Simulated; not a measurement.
**BGe (quartet): inputs that go wrong**

3 inputs are run for BGe (quartet) as typed; the log has to tell whether the result can be used and what must change.

The runs use an electronic-structure code, Gaussian basis; the settings change from run to run.

17 further runs of the same task are left out: 6 that didn't finish, 11 set aside as unsound or not needed.

## 1. The geometry

The geometry is a PBE0/def2-TZVP stationary point (not a proven minimum) of the parent state, kept for this charge and spin. No spin-orbit coupling is included. 

2 atoms, charge 0, spin multiplicity 4.

Atoms are counted from 1 here; the program's logs count them from 0.

Bond lengths: Ge1–B2 1.987 Å.

## 2. Try 1

Input file in.yaml:

```yaml
crystal:
  periodic: [false, false, false]
  atoms:
    - {symbol: Ge, position_ang: [0.000000, 0.000000, 0.000000]}
    - {symbol: B, position_ang: [0.000000, 0.000000, 1.987464]}
basis:
  gaussian: {orbitals: cc-pVDZ}
magnetization: {spin_polarized: false, initial_magnetization: 3}
correlation: {method: sc_nevpt2, electrons: outside_noble_gas, active_space: {window: {electrons: 5, orbitals: 5}, states: [{multiplicity: 4, weights: [0]}]}}
accuracy: high
```

On the command line:

```
$ dft run in.yaml --threads 1 --pin off --events-out ev --progress --plain --max-ram 2393MiB
```

Log:

```text
Error: set 0 asks for 1 states and needs as many positive weights; it has [0.0]
```

Wall time 0.06 s (1 thread of AMD EPYC 7R43, shared host).

What is wrong: The run was refused. The list of states asked for (weights, spin or count) can't be met. Cure: mend what the message names.

## 3. Try 2

Input file in.yaml:

```yaml
crystal:
  periodic: [false, false, false]
  atoms:
    - {symbol: Ge, position_ang: [0.000000, 0.000000, 0.000000]}
    - {symbol: B, position_ang: [0.000000, 0.000000, 1.987464]}
basis:
  gaussian: {orbitals: cc-pVDZ}
magnetization: {spin_polarized: false, initial_magnetization: 3}
correlation: {method: fic_mrcisd_q, electrons: outside_noble_gas, active_space: {window: {electrons: 3, orbitals: 1}}}
accuracy: high
scf: {omitted_lower_state_checks: [cluster_reference]}
```

Same command.

Log:

```text
Functional definition: HF
  name "HF"
  cite "Fock, Z. Phys. 61, 126 (1930) doi:10.1007/BF01340294"
  parent pbe
  exchange = exact_x
  correlation = 0
these checks for a lower state are left out or cut short: cluster_reference
783 factors; integrals over basis functions are off by at most 4.4e-9 eV
mean field evaluation 1: about -57140.2090 eV, gradient 5.0e0 eV
mean field evaluation 2: about -57140.2814 eV, gradient 5.3e0 eV
mean field evaluation 4: about -57140.7890 eV, gradient 1.4e0 eV
mean field evaluation 8: about -57140.9359 eV, gradient 5.2e-1 eV
mean field evaluation 16: about -57140.9526 eV, gradient 1.2e-7 eV
mean field evaluation 32: about -57140.9526 eV, gradient 1.4e-2 eV
mean field evaluation 64: about -57140.9514 eV, gradient 1.8e-1 eV
mean field evaluation 96: about -57140.9526 eV, gradient 8.3e-8 eV
mean field -57140.95261113 eV, -2099.8912769301 hartree, gradient 8.3e-8 eV, S^2 3.750000; 6 other end points of the search recorded, 0 dependent functions left out
reference -57140.95261113 eV, -2099.8912769301 hartree; 20, 17 occupied and 21, 24 virtual orbitals, 783 factors
Error: 3 electrons in 1 orbitals form no window around the highest filled level of the reference
```

It took 2 s on 1 thread of AMD EPYC 7R43, shared host.

**Diagnosis.** The run stopped with an error. The active window can't be built from these electrons and orbitals. Fix: choose counts that fit the spin, the electrons and the basis.

## 4. Try 3

Input file in.yaml:

```yaml
crystal:
  periodic: [false, false, false]
  atoms:
    - {symbol: Ge, position_ang: [0.000000, 0.000000, 0.000000]}
    - {symbol: B, position_ang: [0.000000, 0.000000, 1.987464]}
basis:
  gaussian: {orbitals: cc-pVDZ}
magnetization: {spin_polarized: false, initial_magnetization: 3}
correlation: {active_space: {window: {electrons: 5, orbitals: 5}, states: [{multiplicity: 4, weights: [1, 1]}], root: 5}}
```

The command is unchanged.

Log:

```text
Error: the active space averages no state 5, counted from zero
```

Run time: 0.03 s. Hardware: 1 thread of AMD EPYC 7R43, shared host.

Diagnosis: The run was refused. The root asked for lies beyond the states averaged. Fix: average more states or name a lower root.

## 5. How the runs ended

```csv
try,level,ended,cause,time
1,"NEVPT2(5,5)/cc-pVDZ",refused,"the list of states asked for (weights, spin or count) can't be met",0.06 s
2,"MRCISD+Q(3,1)/cc-pVDZ",stopped by an error,the active window can't be built from these electrons and orbitals,2 s
3,"CASSCF(5,5)/cc-pVDZ",refused,the root asked for lies beyond the states averaged,0.03 s
```

2 refused, 1 stopped by an error.
